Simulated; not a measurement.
# ScAlSbP3: one candidate of a structure search

Where does this trial cell of ScAlSbP3 go when cell and atoms are let free?

Method: DFT PBE, scalar-relativistic, plane waves, PAW.

### Step 1. The system as given

It takes space group P-6m2 (No. 187, hexagonal). The conventional cell has a = 6.185 Å, b = 6.185 Å, c = 3.857 Å, α = 90.00°, β = 90.00°, γ = 120.00°. Around Sc (site symmetry -6m2) lie 3 Al at 3.57 Å and 3 Sb at 3.57 Å and 12 P at 3.65 Å and 2 Sc at 3.86 Å. Around Al (site symmetry -6m2) lie 6 P at 2.58 Å. Sb (site symmetry -6m2) has 6 P at 2.68 Å as nearest neighbours. 

Structure file:

```
Sc Al Sb P
1.0
     6.18488    0.00000    0.00000
    -3.09244    5.35626    0.00000
     0.00000    0.00000    3.85729
Sc Al Sb P
1 1 1 3
Cartesian
  0.0000 0.0000 0.0000
  0.0000 3.5708 0.0000
  3.0924 1.7854 0.0000
  -1.4861 2.7129 1.9286
  1.4861 2.7129 1.9286
  0.0000 5.2868 1.9286
```

The cell is invented: species swapped into a database cell of YSiBRh3 (P-6m2, No. 187), with Sc on the Y sites, Sb on the Si sites, Al on the B sites and P on the Rh sites. Its size is a rough estimate.

### Step 2. A first look at the guess

File input.yaml:

```yaml
crystal:
  lattice:
    - [6.18487696, 0.0, 0.0]
    - [-3.09243848, 5.35626056, 0.0]
    - [0.0, 0.0, 3.85729119]
  atoms:
    - { symbol: Sc, position: [0.0, 0.0, 0.0] }
    - { symbol: Al, position: [0.33333333, 0.66666667, 0.0] }
    - { symbol: Sb, position: [0.66666667, 0.33333333, 0.0] }
    - { symbol: P, position: [0.012965, 0.5064825, 0.5] }
    - { symbol: P, position: [0.4935175, 0.5064825, 0.5] }
    - { symbol: P, position: [0.4935175, 0.987035, 0.5] }
basis:
  ecutwfc: 420
kpoints:
  mp_grid: { grid: [3, 3, 4] }
hamiltonian:
  xc: pbe
scf:
  occupations: { method: gaussian, width: 0.1 }
  lower_state_search: "off"
output:
  forces: true
  stress: true
  eigenvalues: true
```

The run is started by

```sh
> dft run input.yaml --threads 1 --pin off --max-ram 2560MiB --backend cpu --events-out ev --progress --plain --runs-dir out
```

Log (excerpt; [...] marks lines left out):

```text
Warning: RAYON_NUM_THREADS=1 ignored (pool sized by the plan → 1); use --threads N
[...]
Pseudopotentials: kind: paw
Pseudopotential: Sc, paw, valence charge 11, recommended cutoff 420 eV (normal), Sc.paw
Pseudopotential: Al, paw, valence charge 3, recommended cutoff 420 eV (normal), Al.paw
Pseudopotential: Sb, paw, valence charge 15, recommended cutoff 420 eV (normal), Sb.paw
Pseudopotential: P, paw, valence charge 5, recommended cutoff 420 eV (normal), P.paw
Functional definition: PBE
[...]
Crystal: 6 atoms, lattice volume = 127.784 Å³
Basis set: ecut = 420 eV, 2503 PW (Γ), exchange–correlation on 90×90×54 points (8 copies of the dense FFT grid, shifted against one another)
[...]
SCF converged after 7 iterations
Free energy (F): -11422.850205 eV
[...]
E sigma→0 (E₀):  -11422.838608 eV
Entropy (-TS):   -0.023194 eV (-3.866 meV/atom)
Fermi energy:    8.761687 eV
[...]
--- Forces (eV/Å), atoms counted from 1 ---
  atom   1  Sc     0.00000000    -0.00000000     0.00000000
  atom   2  Al     0.00000000     0.00000000     0.00000000
  atom   3  Sb     0.00000000    -0.00000000     0.00000000
  atom   4  P      1.01150248     0.58399123     0.00000000
  atom   5  P     -1.01150248     0.58399123     0.00000000
  atom   6  P      0.00000000    -1.16798246     0.00000000
[...]
--- Stress (GPa, compression-positive) ---
       -2.030079       0.000000       0.000000
        0.000000      -2.030079       0.000000
        0.000000       0.000000      -1.712501
  P = ⅓ Tr σ = -1.9242 GPa (-19.242 kbar)
--- Band table (eV; the first three rows and the last of 9) ---
[... band rows left out ...]
[...]
```

It took 1.9 s on 1 thread of Intel Xeon 6975P-C (Granite Rapids), shared host; peak memory 0.38 GiB.

Read-out: pressure -1.9 GPa, largest force 1.17 eV/Å, gap on this mesh none (metal). A guess like this is first relaxed loosely on the coarse mesh.

### Step 3. A loose first relaxation

input.yaml, as its differences from that of step 2:

```diff
@@ -25 +25,6 @@
   eigenvalues: true
+relax:
+  adjacent_minimum: "off"
+  f_tol: 0.04
+  max_steps: 70
+  cell: { stress_tol: 0.4 }
```

The run is started by

```sh
> dft run input.yaml --threads 1 --pin off --max-ram 2560MiB --backend cpu --events-out ev --progress --plain --runs-dir out
```

Log:

```text
Warning: RAYON_NUM_THREADS=1 ignored (pool sized by the plan → 1); use --threads N
Engine: dft, x86_64-unknown-linux-gnu
[... 6 set-up lines as earlier in the session ...]
  parameter kappa = 0.804
  parameter beta = 0.06672455060314922
  exchange = pbe_x(kappa = kappa, mu = beta*pi^2/3)
  correlation = pbe_c(beta = beta)
Crystal: 6 atoms, lattice volume = 127.784 Å³
Basis set: ecut = 420 eV, 2503 PW (Γ), exchange–correlation on 90×90×54 points (8 copies of the dense FFT grid, shifted against one another)
Bands: 28, of which v1, the nominal top of the filled ones, is band 22 counted from 1 (21 counted from 0)
Symmetry: 12 space group operations
Space group: P-6m2 (ITA 187), of the structure as read, at distance tolerance 5.0e-5 Å
k-points: 9 of 36 (time reversal used)
Non-local potential: Sc, projectors of the file, l = 0: 3, l = 1: 2, l = 2: 3, l = 3: 1
Non-local potential: Al, projectors of the file, l = 0: 2, l = 1: 2, l = 2: 1
Non-local potential: Sb, projectors of the file, l = 0: 2, l = 1: 2, l = 2: 2, l = 3: 2
Non-local potential: P, projectors of the file, l = 0: 2, l = 1: 2, l = 2: 2
PAW form: soft (Blöchl's): semilocal exchange-correlation on the pseudo side does not see the compensation charge
PAW one-centre angular grid: Sc, 590 points (default); XC on 64 Gauss nodes
PAW one-centre angular grid: Al, 110 points (default); XC on 64 Gauss nodes
PAW one-centre angular grid: Sb, 590 points (default); XC on 64 Gauss nodes
PAW one-centre angular grid: P, 110 points (default); XC on 64 Gauss nodes
Initial density: superposition of atomic densities (neutral atoms: chi_scale 0, normalization atom), corrected by the library's trained network
Initial wavefunctions: pseudopotential atomic-orbital guess
Functional: x = pbe(κ = 0.804, μ = 0.2195149727645171), c = pbe(β = 0.06672455060314922)
SCF iter   1: F=—  HF=-11422.858178 eV  |F-HF|=—  |Δ(HF+E_count)|=         —  Δρ=4.13e-3  dr2=4.74e-2  ethr=1.77e-3  ⟨swp⟩=7.3  Hψ=1294  notcnv=0
preconditioner: auto → Resta (q_TF=auto, 2.284 Å⁻¹)  ε∞=8.1  [insulator: Δε(μ)=0.113 eV  Ē_g=6.294 eV  σ=0.100 eV  W_gap=0.56  n_scr=26 (ndim 8)  ℏωp=16.7 eV  f_vac=0.000  D(μ)=3.77/eV (n_scr^D=26)  ε∞_Penn≈8.1]
SCF iter   2: F=—  HF=-11422.851704 eV  |F-HF|=—  |Δ(HF+E_count)|=   6.47e-3  Δρ=2.26e-3  dr2=1.39e-2  ethr=1.08e-4  ⟨swp⟩=1.6  Hψ=339  notcnv=0  defer=1
SCF iter   3: F=—  HF=-11422.850202 eV  |F-HF|=—  |Δ(HF+E_count)|=   1.50e-3  Δρ=4.70e-4  dr2=5.76e-4  ethr=3.17e-5  ⟨swp⟩=2.1  Hψ=330  notcnv=0  defer=1
SCF iter   4: F=—  HF=-11422.850193 eV  |F-HF|=—  |Δ(HF+E_count)|=   9.30e-6  Δρ=1.68e-4  dr2=8.95e-5  ethr=1.31e-6  ⟨swp⟩=2.2  Hψ=316  notcnv=0  defer=1
SCF iter   5: F=—  HF=-11422.850205 eV  |F-HF|=—  |Δ(HF+E_count)|=   1.24e-5  Δρ=5.39e-5  dr2=9.49e-6  ethr=2.03e-7  ⟨swp⟩=1.8  Hψ=264  notcnv=0  defer=1
SCF iter   6: F=—  HF=-11422.850205 eV  |F-HF|=—  |Δ(HF+E_count)|=   3.46e-7  Δρ=1.56e-5  dr2=7.97e-7  ethr=2.16e-8  ⟨swp⟩=2.0  Hψ=302  notcnv=0  defer=1
SCF iter   7: F=-11422.850205 eV  HF=-11422.850205 eV  |F-HF|=1.20e-8  |Δ(HF+E_count)|=   4.51e-8  Δρ=2.22e-6  dr2=1.61e-8  ethr=2.27e-10  ⟨swp⟩=9.0  Hψ=1233  notcnv=0
SCF 1 converged in 7 iterations: F = -11422.850205 eV  dr2 = 1.61e-8
relax step   1: F+E_penalty+E_count = -11422.85020472 eV  Δ(F+E_penalty+E_count) = +0.000e0 eV  max|allowed force component| = 1.168e0 eV/Å  Δτ_max = 0.0000 Å  P = -1.924 GPa  Ω = 127.784 Å³  (7 SCF iters, dr2 threshold 1.00e-7 eV, accepted)
Crystal: 6 atoms, lattice volume = 125.572 Å³
Basis set: ecut = 420 eV, 2455 PW (Γ), exchange–correlation on 90×90×54 points (8 copies of the dense FFT grid, shifted against one another)
Initial density: handed on by an earlier stage of this run
Initial wavefunctions: those handed on with the density
iter 1 solved again at ethr=2.20e-4 eV; its pass at ethr=3.10e-3 eV (dr2=9.68e-2 eV) is discarded
SCF iter   1: F=—  HF=-11423.117469 eV  |F-HF|=—  |Δ(HF+E_count)|=         —  Δρ=5.78e-3  dr2=9.43e-2  ethr=2.20e-4  ⟨swp⟩=1.7  Hψ=1584  notcnv=0
preconditioner: auto → Resta (q_TF=auto, 2.291 Å⁻¹)  ε∞=7.9  [insulator: Δε(μ)=0.247 eV  Ē_g=6.429 eV  σ=0.100 eV  W_gap=0.58  n_scr=26 (ndim 8)  ℏωp=16.9 eV  f_vac=0.000  D(μ)=7.74/eV (n_scr^D=70)  ε∞_Penn≈7.9]
SCF iter   2: F=—  HF=-11423.106281 eV  |F-HF|=—  |Δ(HF+E_count)|=   1.12e-2  Δρ=3.02e-3  dr2=2.11e-2  ethr=2.14e-4  ⟨swp⟩=1.4  Hψ=261  notcnv=0
preconditioner: auto → Kerker (q_TF=auto, 2.291 Å⁻¹)  [metal: Δε(μ)=0.042 eV  Ē_g=6.439 eV  σ=0.100 eV  W_gap=0.23  n_scr=26 (ndim 8)  ℏωp=16.9 eV  f_vac=0.000  D(μ)=7.65/eV (n_scr^D=70)]
SCF iter   3: F=—  HF=-11423.103475 eV  |F-HF|=—  |Δ(HF+E_count)|=   2.81e-3  Δρ=5.77e-4  dr2=5.79e-4  ethr=4.79e-5  ⟨swp⟩=2.2  Hψ=333  notcnv=0
SCF iter   4: F=—  HF=-11423.103458 eV  |F-HF|=—  |Δ(HF+E_count)|=   1.74e-5  Δρ=1.17e-4  dr2=2.91e-5  ethr=1.32e-6  ⟨swp⟩=2.1  Hψ=348  notcnv=0
SCF iter   5: F=—  HF=-11423.103458 eV  |F-HF|=—  |Δ(HF+E_count)|=   4.36e-8  Δρ=3.67e-5  dr2=2.58e-6  ethr=6.62e-8  ⟨swp⟩=2.1  Hψ=362  notcnv=0
SCF iter   6: F=-11423.103458 eV  HF=-11423.103458 eV  |F-HF|=1.58e-8  |Δ(HF+E_count)|=   2.05e-7  Δρ=5.85e-6  dr2=5.73e-8  ethr=1.36e-9  ⟨swp⟩=8.0  Hψ=1211  notcnv=0
SCF 2 converged in 6 iterations: F = -11423.103458 eV  dr2 = 5.73e-8
relax step   2: F+E_penalty+E_count = -11423.10345800 eV  Δ(F+E_penalty+E_count) = -2.533e-1 eV  max|allowed force component| = 1.506e-2 eV/Å  Δτ_max = 0.1340 Å  P = -0.901 GPa  Ω = 125.572 Å³  energy of the carried Pulay correction = +4.441e-4 eV  (6 SCF iters, dr2 threshold 6.00e-7 eV, accepted)
Crystal: 6 atoms, lattice volume = 123.418 Å³
Basis set: ecut = 420 eV, 2371 PW (Γ), exchange–correlation on 90×90×54 points (8 copies of the dense FFT grid, shifted against one another)
iter 1 solved again at ethr=5.76e-6 eV; its pass at ethr=3.10e-3 eV (dr2=2.54e-3 eV) is discarded
SCF iter   1: F=—  HF=-11423.108952 eV  |F-HF|=—  |Δ(HF+E_count)|=         —  Δρ=8.44e-4  dr2=3.16e-3  ethr=5.76e-6  ⟨swp⟩=2.7  Hψ=1384  notcnv=0
preconditioner: auto → Kerker (q_TF=auto, 2.297 Å⁻¹)  [metal: Δε(μ)=0.063 eV  Ē_g=6.526 eV  σ=0.100 eV  W_gap=0.34  n_scr=26 (ndim 8)  ℏωp=17.0 eV  f_vac=0.000  D(μ)=7.32/eV (n_scr^D=70)]
SCF iter   2: F=—  HF=-11423.108476 eV  |F-HF|=—  |Δ(HF+E_count)|=   4.76e-4  Δρ=4.92e-4  dr2=1.12e-3  ethr=5.76e-6  ⟨swp⟩=1.2  Hψ=254  notcnv=0
SCF iter   3: F=—  HF=-11423.108269 eV  |F-HF|=—  |Δ(HF+E_count)|=   2.08e-4  Δρ=8.04e-5  dr2=7.27e-6  ethr=2.54e-6  ⟨swp⟩=2.0  Hψ=339  notcnv=0
SCF iter   4: F=—  HF=-11423.108292 eV  |F-HF|=—  |Δ(HF+E_count)|=   2.27e-5  Δρ=2.02e-5  dr2=1.19e-6  ethr=1.65e-8  ⟨swp⟩=2.4  Hψ=387  notcnv=0
iter 5 did not close the SCF: its close was put off for the readings that it lacked (scf_convergence_deferred on its scf_iter line)
SCF iter   5: F=-11423.108291 eV  HF=-11423.108291 eV  |F-HF|=3.87e-8  |Δ(HF+E_count)|=   8.98e-8  Δρ=5.17e-6  dr2=7.88e-8  ethr=2.70e-9  ⟨swp⟩=2.2  Hψ=337  notcnv=0
SCF iter   6: F=-11423.108291 eV  HF=-11423.108291 eV  |F-HF|=2.21e-9  |Δ(HF+E_count)|=   5.44e-9  Δρ=1.36e-6  dr2=3.72e-9  ethr=1.79e-10  ⟨swp⟩=3.8  Hψ=1066  notcnv=0
SCF 3 converged in 6 iterations: F = -11423.108291 eV  dr2 = 3.72e-9
relax step   3: F+E_penalty+E_count = -11423.10829143 eV  Δ(F+E_penalty+E_count) = -4.833e-3 eV  max|allowed force component| = 2.876e-2 eV/Å  Δτ_max = 0.0004 Å  P = +0.268 GPa  Ω = 123.418 Å³  energy of the carried Pulay correction = +8.841e-4 eV  (6 SCF iters, dr2 threshold 6.00e-7 eV, accepted)
Initial wavefunctions: pseudopotential atomic-orbital guess (no wavefunctions were taken with the density)
iter 1 solved again at ethr=3.03e-7 eV; its pass at ethr=3.10e-3 eV (dr2=1.33e-4 eV) is discarded
SCF iter   1: F=—  HF=-11423.107529 eV  |F-HF|=—  |Δ(HF+E_count)|=         —  Δρ=3.39e-5  dr2=1.83e-7  ethr=3.03e-7  ⟨swp⟩=4.1  Hψ=1981  notcnv=0
preconditioner: auto → Kerker (q_TF=auto, 2.297 Å⁻¹)  [metal: Δε(μ)=0.063 eV  Ē_g=6.533 eV  σ=0.100 eV  W_gap=0.34  n_scr=26 (ndim 8)  ℏωp=17.0 eV  f_vac=0.000  D(μ)=7.32/eV (n_scr^D=70)]
SCF iter   2: F=—  HF=-11423.107549 eV  |F-HF|=—  |Δ(HF+E_count)|=   2.03e-5  Δρ=1.77e-5  dr2=4.54e-8  ethr=4.16e-10  ⟨swp⟩=3.0  Hψ=534  notcnv=0
iter 3 did not close the SCF: its close was put off for the readings that it lacked (scf_convergence_deferred on its scf_iter line)
SCF iter   3: F=-11423.107550 eV  HF=-11423.107550 eV  |F-HF|=2.02e-10  |Δ(HF+E_count)|=   1.78e-7  Δρ=1.50e-6  dr2=1.49e-9  ethr=1.03e-10  ⟨swp⟩=2.0  Hψ=449  notcnv=0
iter 4 did not close the SCF: its close was put off for the readings that it lacked (scf_convergence_deferred on its scf_iter line)
SCF iter   4: F=-11423.107550 eV  HF=-11423.107550 eV  |F-HF|=1.16e-10  |Δ(HF+E_count)|=  7.77e-10  Δρ=4.20e-7  dr2=2.74e-10  ethr=3.40e-12  ⟨swp⟩=2.8  Hψ=425  notcnv=0
iter 5 did not close the SCF: its close was put off for the readings that it lacked (scf_convergence_deferred on its scf_iter line)
SCF iter   5: F=-11423.107550 eV  HF=-11423.107550 eV  |F-HF|=1.09e-11  |Δ(HF+E_count)|=  2.91e-11  Δρ=1.08e-7  dr2=2.67e-11  ethr=1.00e-12  ⟨swp⟩=1.3  Hψ=278  notcnv=0
SCF iter   6: F=-11423.107550 eV  HF=-11423.107550 eV  |F-HF|=5.46e-12  |Δ(HF+E_count)|=  3.64e-12  Δρ=2.47e-8  dr2=1.30e-12  ethr=1.00e-12  ⟨swp⟩=3.3  Hψ=859  notcnv=0
SCF 4 converged in 6 iterations: F = -11423.107550 eV  dr2 = 1.30e-12
relax step   4: F+E_penalty+E_count = -11423.10754959 eV  Δ(F+E_penalty+E_count) = +7.418e-4 eV  max|allowed force component| = 2.873e-2 eV/Å  Δτ_max = 0.0000 Å  P = +0.261 GPa  Ω = 123.418 Å³  stress off target by 2.83e-1 GPa  SCF on the basis re-selected at this cell (its energy is not comparable with the rows above)  (6 SCF iters)
basis re-selected at this cell: Δ(F+E_penalty+E_count) = +7.418e-4 eV, ΔP = -0.007 GPa vs the last step (what re-selecting the basis moved, of the pressure what is left beyond the Pulay correction that the steps carried, after the strain that the cell walked since its last selection, with what the two solves' SCF thresholds leave and, on support functions, any second-order correction that the steps lacked; it is no measure of the basis error at this ecutwfc). This SCF's stress stands 2.83e-1 GPa from its target on what of the cell is left free (relax.cell.stress_tol is 4.00e-1 GPa) and its largest allowed force component is 2.87e-2 eV/Å (relax.f_tol is 4.00e-2 eV/Å): within both
SCF converged after 6 iterations
Free energy (F): -11423.107550 eV
Harris-Foulkes:  -11423.107550 eV  (|F-HF|=5.46e-12)
Internal energy: -11423.070930 eV  (E = F + TS)
E sigma→0 (E₀):  -11423.089240 eV
Entropy (-TS):   -0.036619 eV (-6.103 meV/atom)
Fermi energy:    9.243878 eV
--- Per-component energies (eV) ---
  E_band       = -309.000653
  E_kinetic    = 698.562473
  E_local      = -2901.749541  (includes V_loc(G=0)·N_el)
  E_nonlocal   = 558.327164
  E_hartree    = 1204.026275
  E_xc         = -466.007235
  E_vxc        = -435.550793  (∫ρ·V_xc dr)
  E_paw        = -7706.179932  (= ΣΔE_a)
  E_vpaw       = -636.642501  (= ΣTr[D̂ρ^β])
  E_aug_tail   = 0.000016  (compensation charges beyond the density's cutoff)
  E_ewald      = -2810.050150
  E_smearing   = -0.036619  (= −TS)
  E_closure    = 0.000000  (closes the sum)
  Σ components = -11423.107550   (vs F -11423.107550, Δ=0.00e0)
--- Forces (eV/Å), atoms counted from 1 ---
  atom   1  Sc     0.00000000    -0.00000000     0.00000000
  atom   2  Al     0.00000000     0.00000000     0.00000000
  atom   3  Sb     0.00000000    -0.00000000     0.00000000
  atom   4  P     -0.02488183    -0.01436553     0.00000000
  atom   5  P      0.02488183    -0.01436553     0.00000000
  atom   6  P      0.00000000     0.02873106     0.00000000
  max |Σ_I F_I| component: 1.56e-16 eV/Å
--- Stress (GPa, compression-positive) ---
        0.249904       0.000000       0.000000
        0.000000       0.249904       0.000000
        0.000000       0.000000       0.283265
  P = ⅓ Tr σ = 0.2610 GPa (2.610 kbar)
--- Band table (eV; the first three rows and the last of 9) ---
  k-point 0: bands = ["-41.7319", "-20.3250", "-20.3250", "-20.2956", "-20.2243", "-20.2164", "-20.2164", "-20.2029", "-20.2029", "-4.8572", "-0.9317", "-0.9317", "-0.8110", "4.2359", "4.2359", "4.7782", "6.3424", "7.8898", "8.2110", "8.2110", "9.3227", "9.3227", "9.3240", "9.3455", "10.2300", "10.2300", "10.4211", "10.4211"]
  k-point 1: bands = ["-41.7309", "-20.3235", "-20.3235", "-20.3124", "-20.2201", "-20.2201", "-20.2142", "-20.2025", "-20.2025", "-4.3559", "-0.6563", "-0.5310", "-0.5310", "2.1836", "4.5743", "4.5743", "5.3766", "5.7229", "5.7229", "8.5853", "9.3742", "9.3742", "10.0323", "10.2464", "10.2464", "10.8800", "10.8950", "10.8950"]
  k-point 2: bands = ["-41.7299", "-20.3291", "-20.3219", "-20.3219", "-20.2239", "-20.2239", "-20.2041", "-20.2021", "-20.2021", "-3.5120", "-1.3020", "0.0290", "0.0290", "1.9540", "3.2292", "3.9629", "3.9629", "5.3642", "5.3642", "8.4158", "8.4158", "9.9620", "10.2148", "10.2148", "10.4114", "10.4114", "10.4299", "11.1311"]
  k-point 8: bands = ["-41.7299", "-20.3294", "-20.3193", "-20.3191", "-20.2239", "-20.2235", "-20.2074", "-20.2051", "-20.2016", "-3.0271", "-1.5706", "-0.9379", "-0.1350", "1.4426", "3.6230", "4.8595", "5.1428", "6.2665", "7.1167", "7.5264", "8.4113", "8.7253", "9.1990", "9.2776", "9.8414", "10.2161", "10.2818", "10.4346"]
--- Relaxed structure (3 steps of the walk, 3 accepted, 1 SCFs on fresh bases) ---
  F+E_penalty+E_count = -11423.10754959 eV   max|allowed force component| = 2.873e-2 eV/Å   (the final SCF, on the basis selected at the relaxed cell)
  cell:  # Å, volume = 123.4179 Å³
    - [6.086074143488299, 2.5225621686302927e-33, 0.0]
    - [-3.0430370717441493, 5.270694817576485, 0.0]
    - [0.0, 0.0, 3.84745206510903]
  atoms:
    - { symbol: Sc, position: [4.2867687898784793e-19, 8.602754064314632e-19, 0.0] }
    - { symbol: Al, position: [0.3333333333333333, 0.6666666666666666, 0.0] }
    - { symbol: Sb, position: [0.6666666666666666, 0.3333333333333333, 0.0] }
    - { symbol: P, position: [0.03804685185542328, 0.5190234259277116, 0.5] }
    - { symbol: P, position: [0.4809765740722883, 0.5190234259277116, 0.5] }
    - { symbol: P, position: [0.48097657407228833, 0.9619531481445767, 0.5] }
```

Run time: 8.3 s. Hardware: 1 thread of Intel Xeon 6975P-C (Granite Rapids), shared host; peak memory 0.41 GiB.

Step by step:

| step | E - E(step 1) (eV/cell) | largest force component (eV/Å) | pressure (GPa) | volume (Å³) |
| --- | --- | --- | --- | --- |
| 1 | 0.0000 | 1.1680 | -1.92 | 127.78 |
| 2 | -0.2533 | 0.0151 | -0.90 | 125.57 |
| 3 | -0.2581 | 0.0288 | 0.27 | 123.42 |
| 4 | -0.2573 | 0.0287 | 0.26 | 123.42 |

Step 1 is the start. Step 4 repeats the geometry before it on a plane-wave basis chosen anew for that cell, so its energy need not be comparable with the rows above.

|  | before | after | change |
| --- | --- | --- | --- |
| a (Å) | 6.185 | 6.086 | -1.6 % |
| b (Å) | 6.185 | 6.086 | -1.6 % |
| c (Å) | 3.857 | 3.847 | -0.3 % |
| volume (Å³/atom) | 21.30 | 20.57 | -3.4 % |
| shortest distance (Å) | 2.582 | 2.474 | -4.1 % |
| space group (0.01 Å) | P-6m2 | P-6m2 | same |

The run keeps the 12 symmetry operations of the start, so it could not have lowered the symmetry.

### Step 4. Spin check on a coarse mesh

File input.yaml:

```yaml
crystal:
  lattice:
    - [6.0860741435, 0.0, 0.0]
    - [-3.0430370717, 5.2706948176, 0.0]
    - [0.0, 0.0, 3.8474520651]
  atoms:
    - { symbol: Sc, position: [0.0, 0.0, 0.0], spin: 1.0 }
    - { symbol: Al, position: [0.3333333333, 0.6666666667, 0.0] }
    - { symbol: Sb, position: [0.6666666667, 0.3333333333, 0.0] }
    - { symbol: P, position: [0.0380468519, 0.5190234259, 0.5] }
    - { symbol: P, position: [0.4809765741, 0.5190234259, 0.5] }
    - { symbol: P, position: [0.4809765741, 0.9619531481, 0.5] }
basis:
  ecutwfc: 420
kpoints:
  mp_grid: { grid: [3, 3, 4] }
hamiltonian:
  xc: pbe
scf:
  occupations: { method: gaussian, width: 0.1 }
  lower_state_search: "off"
output:
  forces: true
  stress: true
  eigenvalues: true
  populations: true
magnetization:
  spin_polarized: true
```

The run is started by

```sh
> dft run input.yaml --threads 1 --pin off --max-ram 2560MiB --backend cpu --events-out ev --progress --plain --runs-dir out
```

Log (excerpt; [...] marks lines left out):

```text
[...]
SCF converged after 16 iterations
Magnetization: 0.5596 μB (22.2798 up, 21.7202 down)
Absolute magnetization: 0.6128 μB (∫|ρ↑−ρ↓|, with the PAW one-centre terms)
Spin contamination: 0.0285 ħ² per cell (⟨S²⟩ above its minimum at these occupations)
[...]
       -0.000000       0.355033       0.000000
        0.000000       0.000000       0.409654
  P = ⅓ Tr σ = 0.3732 GPa (3.732 kbar)
--- Band table (eV; the first three rows and the last of 18) ---
[...]
--- Löwdin populations: 6 sites ---
  site symbol       q [e]    m [muB]
     0     Sc     10.2597     0.5190
     1     Al      2.9917     0.0056
     2     Sb     14.6033     0.0160
     3      P      5.2075    -0.0062
     4      P      5.2075    -0.0062
     5      P      5.2075    -0.0062
  spilling = 0.011878 (of n_electrons = 44.000000)
```

Run time: 7 s. Hardware: 1 thread of Intel Xeon 6975P-C (Granite Rapids), shared host; peak memory 0.42 GiB.

By site:

```tsv
atom	moment in the atom's sphere (μB)	Löwdin electrons
Sc1	0.40	10.26
Al2	0.00	2.99
Sb3	0.01	14.60
P4	0.00	5.21
P5	0.00	5.21
P6	0.00	5.21
```

The Löwdin counts miss 0.52 of the 44 electrons, which the atomic orbitals do not span, so they are no charges.

The same cell is solved with trial moments on Sc. The largest site moment that stays is 0.40 μB and the cell's total 0.56 μB. The workflow keeps spin only above 0.25 μB on a site, so spin is kept from here on.

[end of part 1 of 4]
